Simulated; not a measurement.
# Ta: response to strain

Ta is deformed so: equal xy, yz and zx engineering shear strains of +2 %. What stress and forces result, by LAPW, PAW and all-electron datasets made for the crystal?

Method: DFT PBEsol, scalar-relativistic.

## 1. Starting point

It takes space group Im-3m (No. 229, cubic). The conventional cell has a = 3.303 Å, b = 3.303 Å, c = 3.303 Å, α = 90.00°, β = 90.00°, γ = 90.00°. Ta (site symmetry m-3m) has 8 Ta at 2.86 Å as nearest neighbours.

Coordinates:

```xyz
1
Lattice="-1.6513 1.6513 1.6513 1.6513 -1.6513 1.6513 1.6513 1.6513 -1.6513" Properties=species:S:1:pos:R:3 pbc="T T T"
Ta    0.0000    0.0000    0.0000
```

## 2. After the deformation

Space group Im-3m before, R-3m after.

## 3. LAPW, all electrons

File input.yaml:

```yaml
crystal:
  lattice:
    - [-1.6182544, 1.65128, 1.65128]
    - [1.65128, -1.6182544, 1.65128]
    - [1.65128, 1.65128, -1.6182544]
  atoms:
    - { symbol: Ta, position: [0.0, 0.0, 0.0] }
kpoints:
  mp_grid: { grid: [15, 15, 15] }
  band_path:
    path:
      - [0.0, 0.0, 0.0]
      - [0.0, 0.0, 0.5]
      - [-0.5, 0.5, 0.5]
      - [-0.7448729721, 0.2551270279, 0.2551270279]
      - [0.2551270279, 0.2551270279, 0.2551270279]
      - [0.0, 0.0, 0.0]
      - [-0.5, 0.0, 0.5]
    npoints: 5
scf:
  occupations: { method: fermi_dirac, width: 0.05 }
hamiltonian:
  xc: pbesol
  pseudopotentials: { kind: all_electron, lapw: { basis_error: 0.00025 } }
output:
  forces: true
  stress: true
  eigenvalues: true
```

Launch:

```console
$ dft run input.yaml --threads 1 --pin off --max-ram 3072MiB --backend cpu --events-out ev --progress --plain --runs-dir out
```

The log of the run, shortened:

```text
LAPW: plane waves up to 9.021 Å⁻¹, error target 2.5e-4 eV per atom; small_component_spin mean_spin; Ta in spheres of 1.421 Å, 43 of its electrons in bands, Dirac shells []
[...]
Pseudopotentials: kind: all_electron
Pseudopotential: Ta, LAPW, valence charge 43, Koelling and Harmon's equation, gaussian nucleus
Functional definition: PBEsol
[...]
Crystal: 1 atoms, lattice volume = 18.005 Å³
Basis set: ecut = 310.0831653387892 eV, 225 PW (Γ), exchange–correlation at level 2
Bands: 26, of which v1, the nominal top of the filled ones, is band 22 counted from 1 (21 counted from 0)
Symmetry: 12 space group operations
Space group: R-3m (ITA 166), of the structure as read, at distance tolerance 2.6e-5 Å
k-points: 344 of 3375
[...]
SCF iter   1: F=—  HF=-424443.528479 eV  |F-HF|=—  |Δ(HF+E_count)|=         —  Δρ=2.68e-2  dr2=8.54e-2  ethr=1.98e-4  ⟨swp⟩=2.9  Hψ=55442  notcnv=0
[...]
the basis was enlarged: its passes take 996.7 KiB over the memory plan, 1 of 1 planned eigensolver slots
[...]
SCF iter   8: F=-424443.373448 eV  HF=-424443.373448 eV  |F-HF|=1.40e-8  |Δ(HF+E_count)|=   1.05e-9  Δρ=1.04e-5  dr2=1.80e-8  ethr=1.01e-9  ⟨swp⟩=2.0  Hψ=26746  notcnv=0
[...]
NSCF: frozen V_eff on 31 k-points
SCF converged after 8 iterations
Free energy (F): -424443.373448 eV
[...]
E sigma→0 (E₀):  -424443.367979 eV
Entropy (-TS):   -0.010939 eV (-10.939 meV/atom)
Fermi energy:    24.646148 eV
[...]
--- Forces (eV/Å), atoms counted from 1 ---
  atom   1  Ta     0.00000000    -0.00000000     0.00000000
[...]
--- Stress (GPa, compression-positive) ---
       -3.920520      -1.419457      -1.419457
       -1.419457      -3.920520      -1.419457
       -1.419457      -1.419457      -3.920520
  P = ⅓ Tr σ = -3.9205 GPa (-39.205 kbar)
--- Band table (eV; the first three rows and the last of 344) ---
  k-point 0: bands = ["-369.3083", "-369.3064", "-369.3064", "-191.0929", "-191.0929", "-191.0781", "-191.0733", "-191.0733", "-42.4135", "-8.4058", "-8.3245", "-8.3245", "5.8157", "5.8157", "5.8165", "5.8641", "5.8692", "5.8692", "5.9207", "16.7370", "25.1842", "25.1842", "25.6888", [...]
[...]
```

Run time: 41 s. Hardware: 1 thread of Intel Xeon Platinum 8488C (Sapphire Rapids), shared host; peak memory 0.76 GiB.

In short: pressure -3.92 GPa; no gap.

## 4. PAW with frozen cores

File input.yaml:

```yaml
crystal:
  lattice:
    - [-1.6182544, 1.65128, 1.65128]
    - [1.65128, -1.6182544, 1.65128]
    - [1.65128, 1.65128, -1.6182544]
  atoms:
    - { symbol: Ta, position: [0.0, 0.0, 0.0] }
kpoints:
  mp_grid: { grid: [15, 15, 15] }
scf:
  occupations: { method: fermi_dirac, width: 0.05 }
hamiltonian:
  xc: pbesol
  pseudopotentials: { kind: paw }
output:
  forces: true
  stress: true
  eigenvalues: true
  efg: { contact_densities: true }
```

Launch:

```console
$ dft run input.yaml --threads 1 --pin off --max-ram 3072MiB --backend cpu --events-out ev --progress --plain --runs-dir out
```

The log of the run, shortened:

```text
Ta: output.efg is read without spin–orbit coupling, which moves field gradients at and beside such atoms by some per cent and up to a factor of two; PAW files take it under magnetization.noncollinear and magnetization.spin_orbit
[...]
Pseudopotentials: kind: paw
Pseudopotential: Ta, paw, valence charge 13, recommended cutoff 420 eV (normal)
[... 1 set-up line as earlier in the session ...]
[...]
Crystal: 1 atoms, lattice volume = 18.005 Å³
Basis set: ecut = 420 eV, 357 PW (Γ), exchange–correlation on 40×40×40 points (8 copies of the dense FFT grid, shifted against one another)
Bands: 11, of which v1, the nominal top of the filled ones, is band 7 counted from 1 (6 counted from 0)
[... 2 set-up lines as earlier in the session ...]
k-points: 344 of 3375
[...]
SCF converged after 6 iterations
Free energy (F): -9806.494759 eV
[...]
E sigma→0 (E₀):  -9806.489296 eV
Entropy (-TS):   -0.010927 eV (-10.927 meV/atom)
Fermi energy:    18.477031 eV
[...]
--- Forces (eV/Å), atoms counted from 1 ---
  atom   1  Ta    -0.00000000    -0.00000000    -0.00000000
[...]
--- Stress (GPa, compression-positive) ---
       -3.839213      -1.429747      -1.429747
       -1.429747      -3.839213      -1.429747
       -1.429747      -1.429747      -3.839213
  P = ⅓ Tr σ = -3.8392 GPa (-38.392 kbar)
--- PAW observables at the nuclei: V_zz in 10²¹ V/m², potentials from the cell's mean, atoms counted from 1 ---
  atom   1  Ta V_zz =    -2.865725   η = 0.0000   by run symmetry: allowed
            electrostatic potential = -14501.651586 V   contact ρ = 8144252.808263 e/Å³
--- Band table (eV; the first three rows and the last of 344) ---
  k-point 0: bands = ["-48.5622", "-14.5566", "-14.4748", "-14.4748", "10.5694", "19.0203", "19.0203", "19.5253", "22.4973", "22.4973", "32.9479"]
[...]
```

Wall time 3.5 s (1 thread of Intel Xeon Platinum 8488C (Sapphire Rapids), shared host); peak memory 0.46 GiB.

In short: pressure -3.84 GPa; no gap; Vzz Ta -2.87 (η = 0.00) (10²¹ V/m²).

## 5. All-electron PAW on datasets made for the crystal

input.yaml: that of step 4 with these lines changed.

```diff
@@ -13,3 +13,3 @@
   xc: pbesol
-  pseudopotentials: { kind: paw }
+  pseudopotentials: { kind: all_electron, datasets: crystal }
 output:
```

Launch:

```console
$ dft run input.yaml --threads 1 --pin off --max-ram 3072MiB --backend cpu --events-out ev --progress --plain --runs-dir out
```

The log of the run, shortened:

```text
[...]
Ta: output.efg is read without spin–orbit coupling, which moves field gradients at and beside such atoms by some per cent and up to a factor of two; PAW files take it under magnetization.noncollinear and magnetization.spin_orbit
[...]
[... 1 set-up line as earlier in the session ...]
Pseudopotential: Ta, paw, valence charge 27, recommended cutoff 240 eV (normal), Koelling and Harmon's equation, gaussian nucleus
[... 1 set-up line as earlier in the session ...]
[...]
Crystal: 1 atoms, lattice volume = 18.005 Å³
Basis set: ecut = 240 eV, 141 PW (Γ), exchange–correlation on 30×30×30 points (8 copies of the dense FFT grid, shifted against one another)
Bands: 11, of which v1, the nominal top of the filled ones, is band 7 counted from 1 (6 counted from 0)
[... 2 set-up lines as earlier in the session ...]
k-points: 344 of 3375
[...]
Fermi energy:    24.646166 eV
[...]
  The terms above E_closure are by the made datasets' own strengths, without shells solved beside the bands.
--- Forces (eV/Å), atoms counted from 1 ---
  atom   1  Ta    -0.00000000    -0.00000000     0.00000000
[...]
--- Stress (GPa, compression-positive) ---
       -3.919148      -1.419072      -1.419072
       -1.419072      -3.919148      -1.419072
       -1.419072      -1.419072      -3.919148
  P = ⅓ Tr σ = -3.9191 GPa (-39.191 kbar)
  It holds what live shells' own plane waves past their cutoff add
--- PAW observables at the nuclei: V_zz in 10²¹ V/m², potentials from the cell's mean, atoms counted from 1 ---
  atom   1  Ta V_zz =    -2.601002   η = 0.0000   by run symmetry: allowed
            electrostatic potential = -14498.819220 V   contact ρ = 8140274.647089 e/Å³
--- Band table (eV; the first three rows and the last of 344) ---
  k-point 0: bands = ["-42.4134", "-8.4057", "-8.3245", "-8.3245", "16.7371", "25.1842", "25.1842", "25.6890", "28.6606"]
[...]
```

Run time: 22 s. Hardware: 1 thread of Intel Xeon Platinum 8488C (Sapphire Rapids), shared host; peak memory 0.79 GiB.

This run gives: pressure -3.92 GPa; no gap; Vzz Ta -2.60 (η = 0.00) (10²¹ V/m²).

## 6. Stress and forces compared

Stress (GPa, compression positive):

| method | xx | yy | zz | yz | xz | xy |
| --- | --- | --- | --- | --- | --- | --- |
| LAPW | -3.92 | -3.92 | -3.92 | -1.42 | -1.42 | -1.42 |
| PAW | -3.84 | -3.84 | -3.84 | -1.43 | -1.43 | -1.43 |
| crystal datasets | -3.92 | -3.92 | -3.92 | -1.42 | -1.42 | -1.42 |

| method | pressure (GPa) | Vzz Ta (10²¹ V/m²) | SCF cycles, all passes |
| --- | --- | --- | --- |
| LAPW | -3.92 | – | 8 |
| PAW | -3.84 | -2.87 | 6 |
| crystal datasets | -3.92 | -2.60 | 7 |

## 7. Outcome

```
                                 quantity                                              value
                                 pressure  LAPW -3.92, PAW -3.84, crystal datasets -3.92 GPa
largest shear or deviatoric stress (LAPW)                                           1.42 GPa
```

**Reading.** The largest part of the stress beyond the pressure is 1.42 GPa in size. No run of the undeformed cell stands beside it, so the pressure holds what the given cell had before the change. PAW: stress within 0.08 GPa of LAPW. Crystal datasets: stress within 0.01 GPa of LAPW. Spin-orbit coupling is left out, though the cell holds Ta; in elements this heavy it can shift bands and gaps by tenths of an eV.
